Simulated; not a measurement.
# Ge2H6 on ZnS (111), part 2 of 4

Aim: for ZnS, adsorb Ge2H6 from several starts and take the binding apart.

DFT PBE+D3(BJ), scalar-relativistic, plane waves, PAW.

### 3 Ge2H6, flat, over a bridge (S-Zn) site

input.yaml

```yaml
crystal:
  lattice:
    - [7.6016913818, 0.0, 0.0]
    - [-3.8008456909, 6.5832578483, 0.0]
    - [0.0, 0.0, 27.5483994003]
  atoms:
    - { symbol: S, position: [0.5, 0.0, 0.2903979968] }
    - { symbol: S, position: [0.5, 0.5, 0.2903979968] }
    - { symbol: S, position: [0.0, 0.0, 0.2903979968] }
    - { symbol: S, position: [0.0, 0.5, 0.2903979968] }
    - { symbol: Zn, position: [0.1666666667, 0.8333333333, 0.3185609534] }
    - { symbol: Zn, position: [0.1666666667, 0.3333333333, 0.3185609534] }
    - { symbol: Zn, position: [0.6666666667, 0.8333333333, 0.3185609534] }
    - { symbol: Zn, position: [0.6666666667, 0.3333333333, 0.3185609534] }
    - { symbol: S, position: [0.6666666667, 0.8333333333, 0.4030498233] }
    - { symbol: S, position: [0.6666666667, 0.3333333333, 0.4030498233] }
    - { symbol: S, position: [0.1666666667, 0.8333333333, 0.4030498233] }
    - { symbol: S, position: [0.1666666667, 0.3333333333, 0.4030498233] }
    - { symbol: Zn, position: [0.3333333333, 0.6666666667, 0.4251048779] }
    - { symbol: Zn, position: [0.3333333333, 0.1666666667, 0.4251048779] }
    - { symbol: Zn, position: [0.8333333333, 0.6666666667, 0.4251048779] }
    - { symbol: Zn, position: [0.8333333333, 0.1666666667, 0.4251048779] }
    - { symbol: S, position: [0.8333333333, 0.6666666667, 0.5228418218] }
    - { symbol: S, position: [0.8333333333, 0.1666666667, 0.5228418218] }
    - { symbol: S, position: [0.3333333333, 0.6666666667, 0.5228418218] }
    - { symbol: S, position: [0.3333333333, 0.1666666667, 0.5228418218] }
    - { symbol: Zn, position: [0.5, 0.5, 0.5079203193] }
    - { symbol: Zn, position: [0.5, 0.0, 0.5079203193] }
    - { symbol: Zn, position: [0.0, 0.5, 0.5079203193] }
    - { symbol: Zn, position: [0.0, 0.0, 0.5079203193] }
    - { symbol: Ge, position: [0.3639571908, 0.4119237783, 0.6481812271] }
    - { symbol: Ge, position: [0.0094283576, 0.3045362137, 0.6481812271] }
    - { symbol: H, position: [0.4895613464, 0.6471314001, 0.6494335685] }
    - { symbol: H, position: [0.4166666667, 0.3333333333, 0.6016122784] }
    - { symbol: H, position: [0.4146490523, 0.3246605346, 0.6934978345] }
    - { symbol: H, position: [-0.0432811182, 0.3831266586, 0.6947501759] }
    - { symbol: H, position: [-0.1161757979, 0.0693285919, 0.6469288858] }
    - { symbol: H, position: [-0.0412635039, 0.3917994573, 0.6028646197] }
basis:
  ecutwfc: 420
kpoints:
  mp_grid: { grid: [3, 3, 1] }
hamiltonian:
  xc: pbe
  dispersion: d3bj
scf:
  occupations: { method: gaussian, width: 0.05 }
output:
  forces: true
  eigenvalues: true
  write_density: true
  write_potential: true
  elf: true
  volumetric_format: npy
relax:
  adjacent_minimum: "off"
  f_tol: 0.04
  max_steps: 100
  constraints: [{ sites: [0, 1, 2, 3, 4, 5, 6, 7, 8, 9, 10, 11] }]
efield:
  axis: 3
  dipole_correction: true
  ramp_width: 0.04
```

On the command line:

```bash
$ dft run input.yaml --threads 4 --pin off --max-ram 10240MiB --backend cpu --events-out ev --progress --plain --runs-dir out
```

Log:

```text
Warning: RAYON_NUM_THREADS=4 ignored (pool sized by the plan → 4); use --threads N
Engine: dft, x86_64-unknown-linux-gnu
Pseudopotentials: kind: paw
Pseudopotential: S, paw, valence charge 6, recommended cutoff 420 eV (normal), S.paw
Pseudopotential: Zn, paw, valence charge 12, recommended cutoff 420 eV (normal), Zn.paw
Pseudopotential: Ge, paw, valence charge 14, recommended cutoff 420 eV (normal), Ge.paw
Pseudopotential: H, paw, valence charge 1, recommended cutoff 420 eV (normal), H.paw
Functional definition: PBE
  parameter kappa = 0.804
  parameter beta = 0.06672455060314922
  exchange = pbe_x(kappa = kappa, mu = beta*pi^2/3)
  correlation = pbe_c(beta = beta)
Crystal: 32 atoms, lattice volume = 1378.629 Å³
Basis set: ecut = 420 eV, 26907 PW (Γ), exchange–correlation on 108×108×384 points (8 copies of the dense FFT grid, shifted against one another)
Bands: 157, of which v1, the nominal top of the filled ones, is band 125 counted from 1 (124 counted from 0)
Symmetry: 1 space group operations
Space group: P1 (ITA 1), of the structure as read, at distance tolerance 1.1e-4 Å
k-points: 5 of 9 (time reversal used)
Non-local potential: S, projectors of the file, l = 0: 2, l = 1: 2, l = 2: 2
Non-local potential: Zn, projectors of the file, l = 0: 2, l = 1: 2, l = 2: 3, l = 3: 1
Non-local potential: Ge, projectors of the file, l = 0: 2, l = 1: 2, l = 2: 3, l = 3: 1
Non-local potential: H, projectors of the file, l = 0: 2, l = 1: 1
PAW form: soft (Blöchl's): semilocal exchange-correlation on the pseudo side does not see the compensation charge
PAW one-centre angular grid: S, 110 points (default); XC on 64 Gauss nodes
PAW one-centre angular grid: Zn, 590 points (default); XC on 64 Gauss nodes
PAW one-centre angular grid: Ge, 590 points (default); XC on 64 Gauss nodes
PAW one-centre angular grid: H, 110 points (default); XC on 64 Gauss nodes
Initial density: superposition of atomic densities (neutral atoms: chi_scale 0, normalization atom), corrected by the library's trained network
Initial wavefunctions: pseudopotential atomic-orbital guess
Functional: x = pbe(κ = 0.804, μ = 0.2195149727645171), c = pbe(β = 0.06672455060314922)
SCF iter   1: F=—  HF=-59356.580136 eV  |F-HF|=—  |Δ(HF+E_count)|=         —  Δρ=2.17e-3  dr2=7.66e-1  ethr=1.77e-3  p=0.738 e·Å  D=9.68e-2 V/Å  ΔV_dip=-2.67 eV  dr2_dipole=3.29e-1  V_vac-E_F(+/−)=3.92/6.59 eV  ⟨swp⟩=10.2  Hψ=4143  notcnv=0  defer=75
efield: sawtooth ramp at fractional position 0.9726 (placed from the atoms, in the widest stretch of the axis that holds none; the zero of the levels goes with the place), width 0.0400; the density the first Hamiltonian is built on has a dipole p = 0.738 e·Å; the dipole correction subtracts the counter field D = 9.68e-2 V/Å, which shifts the + side's vacuum level by -2.67 eV against the − side's; the planar-averaged density in the ramp window peaks in size at 1.4e-5 e/Å³
preconditioner: auto → LDOS  [insulator: Δε(μ)=0.226 eV  Ē_g=10.363 eV  σ=0.050 eV  W_gap=0.63  n_scr=214 (ndim 8)  ℏωp=15.2 eV  f_vac=0.576  D(μ)=6.81/eV (n_scr^D=8)  ε∞_Penn≈3.1  β→1.0]
SCF iter   2: F=—  HF=-59356.552701 eV  |F-HF|=—  |Δ(HF+E_count)|=   2.74e-2  Δρ=2.20e-3  dr2=2.21e-1  ethr=3.07e-4  p=1.100 e·Å  D=1.44e-1 V/Å  ΔV_dip=-3.98 eV  dr2_dipole=2.53e-2  V_vac-E_F(+/−)=2.86/6.84 eV  ⟨swp⟩=3.0  Hψ=1169  notcnv=0  defer=132
SCF iter   3: F=—  HF=-59356.505850 eV  |F-HF|=—  |Δ(HF+E_count)|=   4.69e-2  Δρ=9.40e-4  dr2=1.44e-2  ethr=8.83e-5  p=0.960 e·Å  D=1.26e-1 V/Å  ΔV_dip=-3.47 eV  dr2_dipole=7.20e-4  V_vac-E_F(+/−)=3.20/6.67 eV  ⟨swp⟩=2.0  Hψ=1209  notcnv=0  defer=132
SCF iter   4: F=—  HF=-59356.500669 eV  |F-HF|=—  |Δ(HF+E_count)|=   5.18e-3  Δρ=3.78e-4  dr2=2.72e-3  ethr=5.76e-6  p=0.990 e·Å  D=1.30e-1 V/Å  ΔV_dip=-3.58 eV  dr2_dipole=1.42e-4  V_vac-E_F(+/−)=3.12/6.70 eV  ⟨swp⟩=2.0  Hψ=1434  notcnv=0  defer=132
SCF iter   5: F=—  HF=-59356.500092 eV  |F-HF|=—  |Δ(HF+E_count)|=   5.77e-4  Δρ=1.39e-4  dr2=7.38e-4  ethr=1.09e-6  p=0.997 e·Å  D=1.31e-1 V/Å  ΔV_dip=-3.60 eV  dr2_dipole=1.28e-6  V_vac-E_F(+/−)=3.10/6.70 eV  ⟨swp⟩=2.0  Hψ=1153  notcnv=0  defer=132
SCF iter   6: F=—  HF=-59356.499976 eV  |F-HF|=—  |Δ(HF+E_count)|=   1.16e-4  Δρ=5.09e-5  dr2=1.06e-4  ethr=2.95e-7  p=0.995 e·Å  D=1.31e-1 V/Å  ΔV_dip=-3.60 eV  dr2_dipole=1.49e-5  V_vac-E_F(+/−)=3.10/6.70 eV  ⟨swp⟩=2.0  Hψ=1198  notcnv=0  defer=132
SCF iter   7: F=-59356.499962 eV  HF=-59356.499983 eV  |F-HF|=2.01e-5  |Δ(HF+E_count)|=   6.51e-6  Δρ=3.06e-5  dr2=3.03e-5  ethr=1.60e-8  p=0.997 e·Å  D=1.31e-1 V/Å  ΔV_dip=-3.60 eV  dr2_dipole=2.30e-6  V_vac-E_F(+/−)=3.10/6.70 eV  ⟨swp⟩=25.6  Hψ=9430  notcnv=0
SCF 1 converged in 7 iterations: F = -59356.499962 eV  dr2 = 3.03e-5
relax step   1: F+E_penalty+E_count = -59356.49996247 eV  Δ(F+E_penalty+E_count) = +0.000e0 eV  max|allowed force component| = 3.676e-1 eV/Å  Δτ_max = 0.0000 Å  (7 SCF iters, dr2 threshold 4.00e-5 eV, accepted)
[... from here on, the SCF cycles and remarks between the steps are left out, and one step in 2 is shown ...]
relax step   2: F+E_penalty+E_count = -59356.61641811 eV  Δ(F+E_penalty+E_count) = -1.165e-1 eV  max|allowed force component| = 9.724e-2 eV/Å  Δτ_max = 0.1942 Å  (8 SCF iters, dr2 threshold 8.45e-6 eV, accepted)
relax step   4: F+E_penalty+E_count = -59356.66763132 eV  Δ(F+E_penalty+E_count) = -2.564e-2 eV  max|allowed force component| = 7.430e-2 eV/Å  Δτ_max = 0.2000 Å  (10 SCF iters, accepted)
relax step   6: F+E_penalty+E_count = -59356.71051386 eV  Δ(F+E_penalty+E_count) = -2.902e-2 eV  max|allowed force component| = 1.241e-1 eV/Å  Δτ_max = 0.1962 Å  (7 SCF iters, dr2 threshold 6.59e-6 eV, accepted)
relax step   8: F+E_penalty+E_count = -59356.76858115 eV  Δ(F+E_penalty+E_count) = -2.633e-2 eV  max|allowed force component| = 1.763e-1 eV/Å  Δτ_max = 0.1349 Å  (6 SCF iters, dr2 threshold 3.41e-5 eV, accepted)
relax step  10: F+E_penalty+E_count = -59356.81410116 eV  Δ(F+E_penalty+E_count) = -7.758e-3 eV  max|allowed force component| = 2.979e-1 eV/Å  Δτ_max = 0.1833 Å  (7 SCF iters, dr2 threshold 1.24e-5 eV, accepted)
relax step  12: F+E_penalty+E_count = -59356.86211322 eV  Δ(F+E_penalty+E_count) = -1.428e-2 eV  max|allowed force component| = 1.541e-1 eV/Å  Δτ_max = 0.2000 Å  (7 SCF iters, dr2 threshold 3.44e-6 eV, accepted)
relax step  14: F+E_penalty+E_count = -59356.90110364 eV  Δ(F+E_penalty+E_count) = -1.644e-2 eV  max|allowed force component| = 4.784e-2 eV/Å  Δτ_max = 0.1953 Å  (7 SCF iters, dr2 threshold 3.67e-6 eV, accepted)
relax step  16: F+E_penalty+E_count = -59356.94078576 eV  Δ(F+E_penalty+E_count) = -2.754e-2 eV  max|allowed force component| = 1.923e-1 eV/Å  Δτ_max = 0.1943 Å  (14 SCF iters, accepted)
relax step  18: F+E_penalty+E_count = -59357.07549208 eV  Δ(F+E_penalty+E_count) = -7.179e-2 eV  max|allowed force component| = 9.604e-2 eV/Å  Δτ_max = 0.1951 Å  (9 SCF iters, dr2 threshold 4.48e-5 eV, accepted)
relax step  20: F+E_penalty+E_count = -59357.10505561 eV  Δ(F+E_penalty+E_count) = -8.963e-3 eV  max|allowed force component| = 7.710e-2 eV/Å  Δτ_max = 0.1936 Å  (10 SCF iters, dr2 threshold 4.27e-6 eV, accepted)
relax step  22: F+E_penalty+E_count = -59357.11931660 eV  Δ(F+E_penalty+E_count) = -5.708e-3 eV  max|allowed force component| = 1.061e-1 eV/Å  Δτ_max = 0.2000 Å  (11 SCF iters, dr2 threshold 2.84e-6 eV, accepted)
relax step  24: F+E_penalty+E_count = -59357.13390254 eV  Δ(F+E_penalty+E_count) = -6.461e-3 eV  max|allowed force component| = 5.129e-2 eV/Å  Δτ_max = 0.1701 Å  (13 SCF iters, accepted)
relax step  26: F+E_penalty+E_count = -59357.13851418 eV  Δ(F+E_penalty+E_count) = -2.022e-3 eV  max|allowed force component| = 9.123e-2 eV/Å  Δτ_max = 0.0342 Å  (6 SCF iters, dr2 threshold 1.29e-5 eV, accepted)
relax step  28: F+E_penalty+E_count = -59357.14062518 eV  Δ(F+E_penalty+E_count) = -1.046e-3 eV  max|allowed force component| = 2.834e-2 eV/Å  Δτ_max = 0.0416 Å  (9 SCF iters, accepted)
WARN: The output density's exchange-correlation potential varies sharply where the density is thin. Do not read a vacuum level from v_tot or v_xc, or from such a field of the output density. On a cell that repeats whose density bears no net charge and no dipole along the vacuum's axis use v_es (v_loc + v_h of the components); under efield.dipole_correction with no amplitude use v_es + v_field, which holds any external_charges[].barrier, or the levels of the report's work_function block, which leave it out; under a non-zero efield.amplitude the vacuum is tilted and has no level; on a cell that repeats and bears such a dipole with no correction it is tilted too, and efield.dipole_correction with no amplitude gives each side of its ramp a level where efield: is served; in a cell that repeats whose density bears a net charge (total_charge, or a fill off its count) it is curved and has none; of a slab under crystal.periodic whose density bears no net charge use v_es, which has a level on each side, short of where the two are joined; of another it falls or rises all the way out and has none; of a slab beside external_charges read slab_vacuum_level instead, which it has where they leave it neutral. The grid or the basis barely resolves most such structure, and the values can differ between equally converged runs; as a rule a tighter scf.convergence.dr2_threshold does not remove it. Where the density itself ripples (under the LDA too) a higher basis.ecutwfc lessens it. The files hold the spikes' plane waves up to the density's cutoff. Files: v_tot_of_output_density and the like, and their columns of v_z.tsv (output.write_potential); v_xc_of_output_density and the like, and their columns of v_comp_z.tsv (output.write_potential_components). Measured: with its Gaussian average of σ = 0.25 Å subtracted twice, the exchange-correlation potential is over 0.1 eV at 2284 of the grid points where the equally averaged density (valence and model cores) is under 1e-3 e/Å³, and 1.28 eV at the most among them, at an averaged density of 4.7e-4 e/Å³. The input density's (outcome.potential() and, of a run that writes arrays, v_tot and v_xc) is over 0.1 eV, so measured, at 2287 points of its own thin density, 1.28 eV at the most. See output.write_potential in the manual, Limitations
SCF converged after 9 iterations
Free energy (F): -59357.140625 eV
Harris-Foulkes:  -59357.140625 eV  (|F-HF|=1.31e-8)
Internal energy: -59357.116961 eV  (E = F + TS)
E sigma→0 (E₀):  -59357.128793 eV
Entropy (-TS):   -0.023664 eV (-0.740 meV/atom)
Fermi energy:    -0.341716 eV
Dipole field:    D = 0.132978 V/Å  (p = 1.013133 e·Å, saw-weighted, corrected)
Work function:   Φ+ = 3.2999 eV   Φ− = 6.9633 eV
Levels:          The Fermi level and band energies are counted from a zero that moves with the ramp; work functions are not
--- Per-component energies (eV) ---
  E_band       = -2061.766718
  E_kinetic    = 3150.909372
  E_local      = -221321.263291  (includes V_loc(G=0)·N_el)
  E_nonlocal   = 8555.571415
  E_hartree    = 107412.878911
  E_xc         = -3010.913082
  E_vxc        = -1863.554471  (∫ρ·V_xc dr)
  E_paw        = -33179.533285  (= ΣΔE_a)
  E_vpaw       = -5449.091999  (= ΣTr[D̂ρ^β])
  E_aug_tail   = -0.011340  (compensation charges beyond the density's cutoff)
  E_efield     = 0.067362  (sawtooth field / dipole correction)
  E_vefield    = 39.963050  (∫n·V_field dr)
  E_ewald      = 79041.781629
  E_disp       = -6.604652  (pairwise vdW)
  E_smearing   = -0.023664  (= −TS)
  E_closure    = -0.000000  (closes the sum)
  Σ components = -59357.140625   (vs F -59357.140625, Δ=0.00e0)
--- Forces (eV/Å), atoms counted from 1 ---
  atom   1  S     -0.01765259     0.02492253     0.33649006
  atom   2  S      0.00143697    -0.00341937     0.36253883
  atom   3  S      0.01524989     0.02107397     0.32676142
  atom   4  S     -0.00277602    -0.01019307     0.48536087
  atom   5  Zn    -0.00765096     0.12166378    -0.96689495
  atom   6  Zn     0.09660700    -0.06837082    -1.03746794
  atom   7  Zn     0.00563031     0.00558522    -0.93495888
  atom   8  Zn    -0.09977214    -0.06330829    -1.03822636
  atom   9  S      0.00406211     0.11412711     0.50841035
  atom  10  S     -0.24195428    -0.04487318     0.74352465
  atom  11  S     -0.02873843     0.00613629     0.39841287
  atom  12  S      0.27966449    -0.11488641     0.80867457
  atom  13  Zn    -0.00074373    -0.00096673     0.00296081
  atom  14  Zn    -0.00511091     0.00183595    -0.00484902
  atom  15  Zn     0.00166715     0.00227471     0.00093908
  atom  16  Zn     0.00114050    -0.00147365    -0.00274821
  atom  17  S     -0.01256698     0.00692511    -0.00174719
  atom  18  S      0.01164604    -0.00272095     0.00095519
  atom  19  S     -0.00086978     0.00009634     0.00439424
  atom  20  S      0.00029066    -0.00676557    -0.00442190
  atom  21  Zn    -0.00403838     0.00266584    -0.00767981
  atom  22  Zn     0.00172741     0.00020134    -0.00141533
  atom  23  Zn     0.01191520    -0.00728992     0.00668645
  atom  24  Zn    -0.00824520     0.00473848     0.01101144
  atom  25  Ge    -0.02505164     0.02833516    -0.00238005
  atom  26  Ge    -0.00893956    -0.01855439     0.00588254
  atom  27  H      0.01775185    -0.01272609     0.01000381
  atom  28  H     -0.00065314     0.00192668     0.00005834
  atom  29  H      0.01306931     0.01156832     0.00729430
  atom  30  H      0.01506494     0.00792324    -0.00106673
  atom  31  H     -0.00724810    -0.00154017    -0.00263991
  atom  32  H     -0.00491338    -0.00492022    -0.01379162
  max |Σ_I F_I| component: 7.19e-5 eV/Å
--- Band table (eV; the first three rows and the last of 5) ---
[... 4 lines left out ...]
--- Relaxed structure (28 steps of the walk, 28 accepted, 0 SCFs on fresh bases) ---
  F+E_penalty+E_count = -59357.14062518 eV   max|allowed force component| = 2.834e-2 eV/Å
  atoms:
    - { symbol: S, position: [0.5, 0.0, 0.29039799680000006] }
    - { symbol: S, position: [0.5, 0.5, 0.29039799680000006] }
    - { symbol: S, position: [0.0, 0.0, 0.29039799680000006] }
    - { symbol: S, position: [0.0, 0.5, 0.29039799680000006] }
    - { symbol: Zn, position: [0.16666666669999994, 0.8333333333, 0.31856095340000007] }
    - { symbol: Zn, position: [0.1666666667, 0.3333333333, 0.31856095340000007] }
    - { symbol: Zn, position: [0.6666666666999999, 0.8333333333, 0.31856095340000007] }
    - { symbol: Zn, position: [0.6666666667, 0.3333333333, 0.31856095340000007] }
    - { symbol: S, position: [0.6666666666999999, 0.8333333333, 0.40304982330000005] }
    - { symbol: S, position: [0.6666666667, 0.3333333333, 0.40304982330000005] }
    - { symbol: S, position: [0.16666666669999994, 0.8333333333, 0.40304982330000005] }
    - { symbol: S, position: [0.1666666667, 0.3333333333, 0.40304982330000005] }
    - { symbol: Zn, position: [0.3354130815608341, 0.6675279108021532, 0.426815204759552] }
    - { symbol: Zn, position: [0.33222460171242657, 0.1648392767318373, 0.4298931574850213] }
    - { symbol: Zn, position: [0.8322602552444466, 0.6679805086195123, 0.42701243624614793] }
    - { symbol: Zn, position: [0.8328731002566391, 0.16546204351032495, 0.4277843423081955] }
    - { symbol: S, position: [0.8551737333592039, 0.7118460680536522, 0.5160999562615765] }
    - { symbol: S, position: [0.8373349229625877, 0.18583424848695607, 0.5165519262864913] }
    - { symbol: S, position: [0.35185339166727936, 0.7128508639353403, 0.5150024915087933] }
    - { symbol: S, position: [0.357090617760509, 0.22214274517852048, 0.5682845169313068] }
    - { symbol: Zn, position: [0.5180359022264174, 0.543161882222715, 0.5377316717060835] }
    - { symbol: Zn, position: [0.47787858471929767, 0.07333767520285557, 0.5119705153932588] }
    - { symbol: Zn, position: [0.01069522022306979, 0.5253766905584906, 0.5249325410617612] }
    - { symbol: Zn, position: [0.07500967798865796, 0.06982952441136984, 0.5175266386891537] }
    - { symbol: Ge, position: [0.4855442088299068, 0.7699204718338978, 0.6453556390467229] }
    - { symbol: Ge, position: [0.12442265402671623, 0.5271392135032844, 0.6486967864211169] }
    - { symbol: H, position: [0.5271877562283452, 0.9765325754459644, 0.6258435096748673] }
    - { symbol: H, position: [0.5962217465152879, 0.6904162174998185, 0.6123437938738704] }
    - { symbol: H, position: [0.5760449414305628, 0.7940815709476617, 0.6966407252680147] }
    - { symbol: H, position: [0.026623502649753605, 0.567365136435665, 0.6932022478092684] }
    - { symbol: H, position: [0.08134472668943207, 0.30711876010963063, 0.6498023997607422] }
    - { symbol: H, position: [0.01488576321494256, 0.5498820915487157, 0.6035073909248577] }
```

It took 11 min on 4 threads of Intel Xeon 6975P-C (Granite Rapids), shared host; peak memory 4.3 GiB.

The steps of the relaxation:

| step | E - E(step 1) (eV/cell) | largest force component (eV/Å) |
| --- | --- | --- |
| 1 | 0.0000 | 0.3676 |
| 2 | -0.1165 | 0.0972 |
| 3 | -0.1420 | 0.0644 |
| 4 | -0.1677 | 0.0743 |
| 5 | -0.1815 | 0.0812 |
| 6 | -0.2106 | 0.1241 |
| 7 | -0.2423 | 0.1847 |
| 8 | -0.2686 | 0.1763 |
| 9 | -0.3064 | 0.1402 |
| 10 | -0.3141 | 0.2979 |
| 11 | -0.3479 | 0.1322 |
| 12 | -0.3622 | 0.1541 |
| 13 | -0.3847 | 0.0966 |
| 14 | -0.4011 | 0.0478 |
| 15 | -0.4133 | 0.0549 |
| 16 | -0.4408 | 0.1923 |
| 17 | -0.5037 | 0.2117 |
| 18 | -0.5755 | 0.0960 |
| 19 | -0.5961 | 0.1440 |
| 20 | -0.6051 | 0.0771 |
| 21 | -0.6136 | 0.0996 |
| 22 | -0.6194 | 0.1061 |
| 23 | -0.6275 | 0.0637 |
| 24 | -0.6339 | 0.0513 |
| 25 | -0.6365 | 0.1409 |
| 26 | -0.6386 | 0.0912 |
| 27 | -0.6396 | 0.0420 |
| 28 | -0.6407 | 0.0283 |

Step 1 is the start.

Read from this run: work function 3.30 eV (top face), 6.96 eV (bottom face); dipole along +c 1.013 e·Å per cell.

Plane-averaged electrostatic potential energy of an electron across the slab, counted from the Fermi level:

(z (Å), V (eV)): (2.01, 6.96), (2.58, 6.96), (2.87, 6.96), (3.44, 6.96), (4.02, 6.96), (4.30, 6.96), (4.88, 6.96), (5.17, 6.96), (5.74, 6.93), (6.31, 6.75), (6.60, 6.45), (7.17, 3.88), (7.75, -3.27), (8.03, -6.04), (8.61, -7.58), (8.90, -5.03), (9.47, 0.73), (10.04, 2.93), (10.33, 1.12), (10.90, -6.07), (11.48, -10.68), (11.77, -8.91), (12.34, -2.45), (12.91, 1.65), (13.20, 1.05), (13.77, -6.57), (14.06, -9.90), (14.64, -9.46), (15.21, -2.51), (15.50, -0.71), (16.07, 1.11), (16.64, 1.50), (16.93, 0.88), (17.50, -1.40), (18.08, -1.64), (18.37, -0.18), (18.94, 1.79), (19.23, 1.97), (19.80, 3.07), (20.37, 3.26), (20.66, 3.28), (21.24, 3.30), (21.81, 3.30), (22.10, 3.30), (22.67, 3.30), (22.96, 3.30), (23.53, 3.30), (24.10, 3.30), (24.39, 3.30), (24.97, 3.30)

Density in a lattice plane of the grid's cell (edges 7.60 and 27.55 Å, at 0.011 of the third edge), which holds S and Zn and H.

Values in e/Å³, 12 rows by 6 columns:
```
0.00 0.00 0.00 0.00 0.00 0.00
0.00 0.00 0.00 0.00 0.00 0.00
0.00 0.00 0.00 0.00 0.00 0.00
0.00 0.04 0.27 0.59 0.07 0.00
0.02 0.01 0.02 0.25 0.05 0.01
1.07 0.28 0.22 0.97 0.22 0.31
0.03 0.29 0.35 0.03 0.29 0.35
0.28 0.15 0.16 0.28 0.15 0.16
0.35 0.05 0.04 0.34 0.05 0.04
0.00 0.00 0.00 0.00 0.00 0.00
0.00 0.00 0.00 0.00 0.00 0.00
0.00 0.00 0.00 0.00 0.00 0.00
```
Columns run along the first of these edges and rows up along the second, over one cell in 6 and 12 even steps from the bottom left corner. Atoms in the plane (fractional): S at (0.00, 0.29), S at (0.50, 0.29), Zn at (0.53, 0.52), H at (0.57, 0.69), H at (0.55, 0.60).

ELF in the same plane.

Values, 12 rows by 6 columns:
```
0.00 0.00 0.00 0.00 0.00 0.00
0.00 0.00 0.00 0.00 0.00 0.00
0.00 0.00 0.01 0.80 0.84 0.00
0.00 0.98 0.88 0.51 0.65 0.00
0.04 0.02 0.02 0.71 0.17 0.04
0.13 0.28 0.53 0.15 0.32 0.65
0.02 0.53 0.59 0.02 0.56 0.58
0.72 0.23 0.20 0.70 0.22 0.20
0.91 0.38 0.26 0.90 0.36 0.29
0.01 0.00 0.00 0.01 0.00 0.00
0.00 0.00 0.00 0.00 0.00 0.00
0.00 0.00 0.00 0.00 0.00 0.00
```
Columns run along the first of these edges and rows up along the second, over one cell in 6 and 12 even steps from the bottom left corner. Atoms in the plane (fractional): S at (0.00, 0.29), S at (0.50, 0.29), Zn at (0.53, 0.52), H at (0.57, 0.69), H at (0.55, 0.60).

Both are smooth fields of the valence electrons: close to the nuclei they are not physical.

Outside the cores ELF peaks at 1.00 at H; 0.93 beside S, off the lines to its neighbours, 0.8 Å from S; 0.90 on the S–Zn line, 0.8 Å from S.

(Continued in part 3 of 4.)
